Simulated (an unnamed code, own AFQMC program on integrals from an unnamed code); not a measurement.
# GeNH (singlet): quantum Monte Carlo beside coupled cluster at distance Ge1–N2 = 2.644 Å, cc-pVDZ

Aim: compute GeNH (singlet) with auxiliary-field quantum Monte Carlo on the same integrals as coupled cluster, and set the energies side by side.

Computed with the unnamed code, Gaussian basis, and an in-house AFQMC program on its integrals; all values are calculated. Level: cc-pVDZ, frozen cores.

To be run: PBE (unrestricted); r2SCAN (unrestricted); PBE0 (unrestricted); B3LYP (unrestricted); wB97M-V (unrestricted); B2PLYP (unrestricted); CCSD(T) on RHF; CCSDT(Q) on RHF; Phaseless AFQMC, CISD trial on RHF; Phaseless AFQMC, single-determinant trial on RHF; UHF; CCSD(T) on UHF; CCSDT(Q) on UHF; Phaseless AFQMC, CISD trial on UHF; Phaseless AFQMC, single-determinant trial on UHF.

16 further runs of the same task are left out: 1 for a known fault of the program, 15 that didn't finish.

### Step 1. The geometry

The geometry derives from a PBE0/def2-TZVP stationary point (not a proven minimum). One bond is set to the value named and the two fragments are kept rigid. No spin-orbit coupling is included. The filled d shell of Ge may be among the frozen orbitals whatever the setting's name suggests; the logs give the count.

3 atoms, charge 0, spin multiplicity 1.

Atoms are counted from 1 here; the program's logs count them from 0.

Bond lengths: Ge1–H3 1.520 Å.

### Step 2. PBE (unrestricted)

Input file in.yaml:

```yaml
crystal:
  periodic: [false, false, false]
  atoms:
    - {symbol: Ge, position_ang: [0.000000, 0.000000, 0.374759]}
    - {symbol: N, position_ang: [0.000000, 0.000000, -2.269241]}
    - {symbol: H, position_ang: [0.000000, 0.000000, 1.894482]}
basis:
  gaussian: {orbitals: cc-pVDZ}
magnetization: {spin_polarized: true, initial_magnetization: 0}
hamiltonian: {xc: {name: PBE}}
output: {orbitals: {seedname: orbitals}}
```

Started as:

```
$ dft run in.yaml --threads 1 --pin off --events-out ev --progress --plain --max-ram 1382MiB
```

Output:

```text
Functional definition: PBE
  name "PBE"
  cite "Perdew, Burke & Ernzerhof, Phys. Rev. Lett. 77, 3865 (1996) doi:10.1103/PhysRevLett.77.3865"
  parent pbe
  parameter kappa = 0.804
  parameter beta = 0.06672455060314922
  exchange = pbe_x(kappa = kappa, mu = beta*pi^2/3)
  correlation = pbe_c(beta = beta)
507 factors; integrals over basis functions are off by at most 1.3e-3 eV
mean field evaluation 1: about -57981.9811 eV, gradient 5.9e1 eV
mean field evaluation 2: about -57744.6657 eV, gradient 9.9e1 eV
mean field evaluation 4: about -57931.7481 eV, gradient 8.8e1 eV
mean field evaluation 8: about -58005.0650 eV, gradient 7.1e-1 eV
mean field evaluation 16: about -58005.1802 eV, gradient 7.7e-1 eV
mean field evaluation 32: about -58005.5135 eV, gradient 7.8e-1 eV
mean field evaluation 64: about -58005.7563 eV, gradient 5.6e-5 eV
mean field evaluation 96: about -58004.1607 eV, gradient 1.6e0 eV
mean field evaluation 128: about -57996.6919 eV, gradient 1.3e1 eV
mean field evaluation 160: about -58005.6789 eV, gradient 5.9e-4 eV
mean field evaluation 192: about -58004.0520 eV, gradient 6.1e0 eV
mean field evaluation 224: about -58004.1350 eV, gradient 5.2e0 eV
mean field -58005.80859530 eV, -2131.6741481280 hartree, gradient 1.3e-5 eV, S^2 1.639147; 19 other end points of the search recorded, 0 dependent functions left out
reference -58005.80862218 eV, -2131.6741491160 hartree; 20, 20 occupied and 26, 26 virtual orbitals, 507 factors
Total energy: -58005.80862218 eV, -2131.6741491160 hartree
```

Wall time 12 s (1 thread of Intel Xeon Platinum 8259CL at 2.50GHz (Skylake/Cascade Lake), shared host).

From the report: ⟨S²⟩ of the determinant 1.639 (pure singlet: 0.00). The determinant is far from a pure spin state, so its energy mixes those of several spin states (harmless only where they are near-degenerate, as at dissociation).

### Step 3. r2SCAN (unrestricted)

in.yaml: that of step 2 with these lines changed.

```diff
@@ -9,3 +9,2 @@
 magnetization: {spin_polarized: true, initial_magnetization: 0}
-hamiltonian: {xc: {name: PBE}}
-output: {orbitals: {seedname: orbitals}}
+hamiltonian: {xc: {name: r2SCAN}}
```

Same command.

Output, shortened:

```text
Functional definition: r2SCAN
  name "r2SCAN"
  cite "Furness, Kaplan, Ning, Perdew & Sun, J. Phys. Chem. Lett. 11, 8208 (2020) doi:10.1021/acs.jpclett.0c02405"
  cite "Furness, Kaplan, Ning, Perdew & Sun, J. Phys. Chem. Lett. 11, 9248 (2020) doi:10.1021/acs.jpclett.0c03077"
  parent r2scan
[...]
507 factors; integrals over basis functions are off by at most 1.3e-3 eV
[...]
mean field -58015.14756079 eV, -2132.0173487795 hartree, gradient 3.1e-6 eV, S^2 2.349318; 10 other end points of the search recorded, 0 dependent functions left out
reference -58015.14756988 eV, -2132.0173491136 hartree; 20, 20 occupied and 26, 26 virtual orbitals, 507 factors
Total energy: -58015.14756988 eV, -2132.0173491136 hartree
```

Run time: 16 s. Hardware: 1 thread of Intel Xeon Platinum 8259CL at 2.50GHz (Skylake/Cascade Lake), shared host.

From the report: ⟨S²⟩ of the determinant 2.349 (pure singlet: 0.00). The determinant is far from a pure spin state, so its energy mixes those of several spin states (harmless only where they are near-degenerate, as at dissociation).

### Step 4. PBE0 (unrestricted)

in.yaml: that of step 3 with these lines changed.

```diff
@@ -9,2 +9,3 @@
 magnetization: {spin_polarized: true, initial_magnetization: 0}
-hamiltonian: {xc: {name: r2SCAN}}
+hamiltonian: {xc: {name: PBE0}}
+output: {orbitals: {seedname: orbitals}}
```

Same command.

Output, shortened:

```text
Functional definition: PBE0
  name "PBE0"
  cite "Adamo & Barone, J. Chem. Phys. 110, 6158 (1999) doi:10.1063/1.478522"
  cite "Perdew, Burke & Ernzerhof, Phys. Rev. Lett. 77, 3865 (1996) doi:10.1103/PhysRevLett.77.3865"
  parent pbe
[...]
507 factors; integrals over basis functions are off by at most 1.3e-3 eV
[...]
mean field -58007.22259134 eV, -2131.7261115240 hartree, gradient 2.8e-6 eV, S^2 1.907120; 14 other end points of the search recorded, 0 dependent functions left out
reference -58007.22261169 eV, -2131.7261122718 hartree; 20, 20 occupied and 26, 26 virtual orbitals, 507 factors
Total energy: -58007.22261169 eV, -2131.7261122718 hartree
```

It took 11 s on 1 thread of Intel Xeon Platinum 8259CL at 2.50GHz (Skylake/Cascade Lake), shared host.

From the report: ⟨S²⟩ of the determinant 1.907 (pure singlet: 0.00). The determinant is far from a pure spin state, so its energy mixes those of several spin states (harmless only where they are near-degenerate, as at dissociation).

### Step 5. B3LYP (unrestricted)

in.yaml: that of step 4 with these lines changed.

```diff
@@ -9,3 +9,2 @@
 magnetization: {spin_polarized: true, initial_magnetization: 0}
-hamiltonian: {xc: {name: PBE0}}
-output: {orbitals: {seedname: orbitals}}
+hamiltonian: {xc: {name: B3LYP}}
```

Same command.

Output, shortened:

```text
Functional definition: B3LYP
  name "B3LYP"
  cite "Stephens, Devlin, Chabalowski & Frisch, J. Phys. Chem. 98, 11623 (1994) doi:10.1021/j100096a001"
  cite "Becke, Phys. Rev. A 38, 3098 (1988) doi:10.1103/PhysRevA.38.3098"
  cite "Lee, Yang & Parr, Phys. Rev. B 37, 785 (1988) doi:10.1103/PhysRevB.37.785"
  cite "Vosko, Wilk & Nusair, Can. J. Phys. 58, 1200 (1980) doi:10.1139/p80-159"
[...]
507 factors; integrals over basis functions are off by at most 1.3e-3 eV
[...]
mean field -58017.49970011 eV, -2132.1037883053 hartree, gradient 1.6e-6 eV, S^2 1.837589; 14 other end points of the search recorded, 0 dependent functions left out
reference -58017.49987981 eV, -2132.1037949093 hartree; 20, 20 occupied and 26, 26 virtual orbitals, 507 factors
Total energy: -58017.49987981 eV, -2132.1037949093 hartree
```

It took 10 s on 1 thread of Intel Xeon Platinum 8259CL at 2.50GHz (Skylake/Cascade Lake), shared host.

From the report: ⟨S²⟩ of the determinant 1.838 (pure singlet: 0.00). The determinant is far from a pure spin state, so its energy mixes those of several spin states (harmless only where they are near-degenerate, as at dissociation).

### Step 6. wB97M-V (unrestricted)

in.yaml: that of step 5 with these lines changed.

```diff
@@ -9,2 +9,3 @@
 magnetization: {spin_polarized: true, initial_magnetization: 0}
-hamiltonian: {xc: {name: B3LYP}}
+hamiltonian: {xc: {name: wB97M-V}}
+output: {orbitals: {seedname: orbitals}}
```

Launched as before.

Output, shortened:

```text
Functional definition: wB97M-V
  name "wB97M-V"
  cite "Mardirossian & Head-Gordon, J. Chem. Phys. 144, 214110 (2016) doi:10.1063/1.4952647"
  cite "Becke, J. Chem. Phys. 107, 8554 (1997) doi:10.1063/1.475007"
  cite "Vydrov & Van Voorhis, J. Chem. Phys. 133, 244103 (2010) doi:10.1063/1.3521275"
  # Of w^i u^j: cxij and so on, Table III.
[...]
  gx(w, u) = 1 - cx + cx01*u + cx10*w
  gss(w, u) = css00 + css04*u^4 + css10*w + css20*w^2 + css43*w^4*u^3
  gos(w, u) = cos00 + cos10*w + (cos20 + cos21*u)*w^2 + (cos60 + cos61*u)*w^6
[...]
      + integral(e_c_pw_mod_opposite_spin*gos(b97_w_opposite, b97_u_opposite)) + vv10(b, c)
507 factors; integrals over basis functions are off by at most 1.3e-3 eV
132 factors; integrals over basis functions are off by at most 1.4e-5 eV
[...]
mean field -58012.17318923 eV, -2131.9080426408 hartree, gradient 9.3e-6 eV, S^2 2.543998; 5 other end points of the search recorded, 0 dependent functions left out
reference -58012.17321574 eV, -2131.9080436151 hartree; 20, 20 occupied and 26, 26 virtual orbitals, 507 factors
Total energy: -58012.17321574 eV, -2131.9080436151 hartree
```

Wall time 24 s (1 thread of Intel Xeon Platinum 8259CL at 2.50GHz (Skylake/Cascade Lake), shared host).

From the report: ⟨S²⟩ of the determinant 2.544 (pure singlet: 0.00). The determinant is far from a pure spin state, so its energy mixes those of several spin states (harmless only where they are near-degenerate, as at dissociation).

### Step 7. B2PLYP (unrestricted)

in.yaml: that of step 6 with these lines changed.

```diff
@@ -9,3 +9,3 @@
 magnetization: {spin_polarized: true, initial_magnetization: 0}
-hamiltonian: {xc: {name: wB97M-V}}
-output: {orbitals: {seedname: orbitals}}
+hamiltonian: {xc: {name: B2PLYP}}
+correlation: {electrons: outside_noble_gas}
```

Same command.

Output, shortened:

```text
Functional definition: B2PLYP
  name "B2PLYP"
  cite "Grimme, J. Chem. Phys. 124, 034108 (2006) doi:10.1063/1.2148954"
  cite "Becke, Phys. Rev. A 38, 3098 (1988) doi:10.1103/PhysRevA.38.3098"
  cite "Lee, Yang & Parr, Phys. Rev. B 37, 785 (1988) doi:10.1103/PhysRevB.37.785"
[...]
507 factors; integrals over basis functions are off by at most 1.3e-3 eV
[...]
mean field -58002.00816708 eV, -2131.5344849668 hartree, gradient 8.0e-6 eV, S^2 1.971221; 15 other end points of the search recorded, 0 dependent functions left out
15 core orbitals not correlated: weight in the atoms' cores, before any rotation towards them, 0.999 or more for the frozen orbitals, at most 0.000 for the correlated occupied ones
reference -58002.00828077 eV, -2131.5344891450 hartree; 5, 5 occupied and 26, 26 virtual orbitals, 507 factors
second order -4.72885265 eV of doubles, -0.00000000 eV of singles
Total energy: -58003.28507098 eV, -2131.5814103199 hartree
```

Wall time 19 s (1 thread of Intel Xeon Platinum 8259CL at 2.50GHz (Skylake/Cascade Lake), shared host).

From the report: ⟨S²⟩ of the determinant 1.971 (pure singlet: 0.00). The determinant is far from a pure spin state, so its energy mixes those of several spin states (harmless only where they are near-degenerate, as at dissociation).

### Step 8. CCSD(T) on RHF

in.yaml: that of step 7 with these lines changed.

```diff
@@ -8,4 +8,3 @@
   gaussian: {orbitals: cc-pVDZ}
-magnetization: {spin_polarized: true, initial_magnetization: 0}
-hamiltonian: {xc: {name: B2PLYP}}
-correlation: {electrons: outside_noble_gas}
+magnetization: {spin_polarized: false}
+correlation: {method: ccsd_t, electrons: outside_noble_gas, hamiltonian_folder: ham}
```

Same command.

Output, shortened:

```text
Functional definition: HF
  name "HF"
  cite "Fock, Z. Phys. 61, 126 (1930) doi:10.1007/BF01340294"
  parent pbe
[...]
507 factors; integrals over basis functions are off by at most 1.3e-3 eV
[...]
mean field -57960.57391041 eV, -2130.0118041197 hartree, gradient 4.3e-6 eV, S^2 0.000000; 17 other end points of the search recorded, 0 dependent functions left out; unrestricted orbitals would lower it
[...]
determinant -57960.57391041 eV, -2130.0118041197 hartree, with singles and doubles -57968.31383638 eV, -2130.2962411524 hartree
determinant -57960.52693410 eV, -2130.0100777720 hartree, with singles and doubles -57968.42491927 eV, -2130.3003233735 hartree
determinant -57960.01498500 eV, -2129.9912639897 hartree, with singles and doubles -57967.38798023 eV, -2130.2622165668 hartree
determinant -57958.06120341 eV, -2129.9194638403 hartree, with singles and doubles -57965.27580635 eV, -2130.1845956082 hartree
determinant -57960.57391041 eV, -2130.0118041197 hartree, with singles and doubles -57968.99598880 eV, -2130.3213097915 hartree
determinant -57960.52693410 eV, -2130.0100777720 hartree, with singles and doubles -57968.79803900 eV, -2130.3140352708 hartree
[...]
unrestricted determinant -57966.06557344 eV, -2130.2136190134 hartree, S^2 2.8560
15 core orbitals not correlated: weight in the atoms' cores, before any rotation towards them, 0.999 or more for the frozen orbitals, at most 0.000 for the correlated occupied ones
reference -57960.57391041 eV, -2130.0118041197 hartree; 5, 5 occupied and 26, 26 virtual orbitals, 507 factors
second order -6.69638580 eV of doubles, -0.00000000 eV of singles
cycle   1  -6.67138949 eV  change    -1.0e0 eV  update   1.8e-1
[...]
cycle  27  -8.42207167 eV  change    4.8e-7 eV  update   1.3e-6
perturbative correction -1.39751216 eV, -0.0513576247 hartree
WARN: the results are in doubt because among natural orbitals full CI differs from the method by -0.418 eV
Total energy: -57970.39349425 eV, -2130.3726671695 hartree
In doubt: among natural orbitals full CI differs from the method by -0.418 eV
```

It took 14 s on 1 thread of Intel Xeon Platinum 8259CL at 2.50GHz (Skylake/Cascade Lake), shared host.

From the report: correlation -9.8196 eV; T1 0.157; largest double amplitude 0.45. Mind the lines of doubt at the end of the log.

This run also writes the integrals to the folder ham.

### Step 9. CCSDT(Q) on RHF

in.yaml: that of step 8 with these lines changed.

```diff
@@ -9,2 +9,2 @@
 magnetization: {spin_polarized: false}
-correlation: {method: ccsd_t, electrons: outside_noble_gas, hamiltonian_folder: ham}
+correlation: {method: ccsdt_q, electrons: outside_noble_gas}
```

The command is unchanged.

Output, shortened:

```text
Functional definition: HF
  name "HF"
  cite "Fock, Z. Phys. 61, 126 (1930) doi:10.1007/BF01340294"
  parent pbe
[...]
854 factors; integrals over basis functions are off by at most 2.5e-7 eV
[...]
mean field -57960.57400822 eV, -2130.0118077141 hartree, gradient 5.2e-6 eV, S^2 0.000000; 16 other end points of the search recorded, 0 dependent functions left out; unrestricted orbitals would lower it
[...]
determinant -57960.57400822 eV, -2130.0118077141 hartree, with singles and doubles -57968.31391512 eV, -2130.2962440462 hartree
determinant -57960.52705311 eV, -2130.0100821456 hartree, with singles and doubles -57968.42503877 eV, -2130.3003277650 hartree
determinant -57960.01502235 eV, -2129.9912653622 hartree, with singles and doubles -57967.38802756 eV, -2130.2622183061 hartree
determinant -57958.06128889 eV, -2129.9194669817 hartree, with singles and doubles -57965.27588159 eV, -2130.1845983734 hartree
determinant -57960.57400822 eV, -2130.0118077141 hartree, with singles and doubles -57968.99603830 eV, -2130.3213116107 hartree
determinant -57960.52705311 eV, -2130.0100821456 hartree, with singles and doubles -57968.79812689 eV, -2130.3140385006 hartree
[...]
unrestricted determinant -57966.06562039 eV, -2130.2136207389 hartree, S^2 2.8560
15 core orbitals not correlated: weight in the atoms' cores, before any rotation towards them, 0.999 or more for the frozen orbitals, at most 0.000 for the correlated occupied ones
reference -57960.57400822 eV, -2130.0118077141 hartree; 5, 5 occupied and 26, 26 virtual orbitals, 854 factors
second order -6.69643687 eV of doubles, -0.00000000 eV of singles
cycle   1  -6.67138958 eV  change    -1.0e0 eV  update   1.9e-1
[...]
cycle  74  -9.83875727 eV  change   -1.0e-7 eV  update   6.3e-8
perturbative correction -3.09055697 eV, -0.1135758736 hartree
WARN: the results are in doubt because among natural orbitals full CI differs from the method by +2.115 eV
Total energy: -57973.50332246 eV, -2130.4869512485 hartree
In doubt: among natural orbitals full CI differs from the method by +2.115 eV
```

Run time: 25 s. Hardware: 1 thread of Intel Xeon Platinum 8259CL at 2.50GHz (Skylake/Cascade Lake), shared host.

From the report: correlation -12.9293 eV; T1 0.268; largest double amplitude 0.52. The program marks this result as in doubt; its last lines say why.

### Step 10. Phaseless AFQMC, CISD trial on RHF

It reads the integrals that the CCSD(T) run on this determinant wrote.

Started as:

```
$ afqmc ham --method phaseless --trial cisd --walkers 60 --populations 1 --least-time 40 --time-step 0.005 --steps-per-block 50 --equilibration-blocks 40 --max-blocks 300 --target-error 0.00076 --factor-cut 1e-05 --seed 9862 --release-times 0.24,0.51,0.99,1.62,2.4 --release-step 0.03 --release-every 4 --taylor-order 6
```

Output:

```text
orbitals 31  electrons 5 5  factors 220 of 507
reference energy -2130.01180412 Eh
CCSD correlation -0.30950475 Eh in 26 cycles, weight of the determinant in the CISD state 0.4377
energy of the start -2130.321309 Eh
 block  time / (1/Eh)  mean weight  energy / Eh
     1     0.250  0.9992  -2130.316669
     2     0.500  0.9995  -2130.319081
     3     0.750  0.9975  -2130.321388
     4     1.000  1.0013  -2130.326449
     5     1.250  0.9988  -2130.327494
     6     1.500  0.9976  -2130.338311
     7     1.750  1.0005  -2130.340802
     8     2.000  1.0026  -2130.340557
     9     2.250  0.9987  -2130.338900
    10     2.500  1.0018  -2130.351406
    17     4.250  0.9995  -2130.351283
    25     6.250  1.0010  -2130.338662
    33     8.250  0.9991  -2130.345241
    41    10.250  0.9991  -2130.358998
    49    12.250  1.0024  -2130.335003
    57    14.250  1.0023  -2130.338172
    65    16.250  1.0009  -2130.366036
    73    18.250  1.0016  -2130.341528
    81    20.250  0.9993  -2130.330504
    89    22.250  1.0025  -2130.366287
    97    24.250  0.9991  -2130.387177
   105    26.250  0.9981  -2130.345244
   113    28.250  1.0035  -2130.359291
   121    30.250  0.9991  -2130.346790
   129    32.250  1.0011  -2130.336636
   137    34.250  1.0013  -2130.381471
   145    36.250  1.0021  -2130.387671
   153    38.250  0.9999  -2130.365082
   161    40.250  0.9990  -2130.381526
   169    42.250  0.9996  -2130.372417
   177    44.250  1.0011  -2130.368469
   185    46.250  1.0004  -2130.355878
   193    48.250  0.9990  -2130.343249
   201    50.250  1.0020  -2130.359543
   209    52.250  0.9995  -2130.364179
   217    54.250  0.9987  -2130.347080
   225    56.250  1.0001  -2130.363662
   233    58.250  1.0018  -2130.346403
   241    60.250  1.0010  -2130.394296
   249    62.250  0.9995  -2130.391390
   257    64.250  0.9920  -2130.301290
   265    66.250  0.9999  -2130.345989
   273    68.250  1.0028  -2130.331541
   281    70.250  1.0002  -2130.398817
   289    72.250  1.0005  -2130.320499
   297    74.250  1.0023  -2130.304405
   305    76.250  1.0011  -2130.367984
   313    78.250  1.0016  -2130.303200
   321    80.250  0.9993  -2130.315208
   329    82.250  1.0019  -2130.350839
   337    84.250  1.0015  -2130.327651
blocks merged  error / Eh  count
     1  0.001586  300
     2  0.002000  150
     4  0.002458  75
     8  0.002944  37
    16  0.003715  18
    32  0.004407  9
released: time / (1/Eh)  energy / Eh  error  mean overlap
  0.24  -2130.354679  0.004387  0.9855
  0.51  -2130.354552  0.004488  0.9676
  0.99  -2130.358588  0.005792  0.9848
  1.62  -2130.356241  0.007570  1.0082
  2.40  -2130.357103  0.011434  1.0064
energy -2130.351295 +/- 0.003715 Eh
```

Energy -57969.8119 ± 0.1011 eV. The run doesn't count as converged. Caveats: constraint bias not in the error; error not settled; error above the target; large difference.

(Part 1 of 2 ends here.)
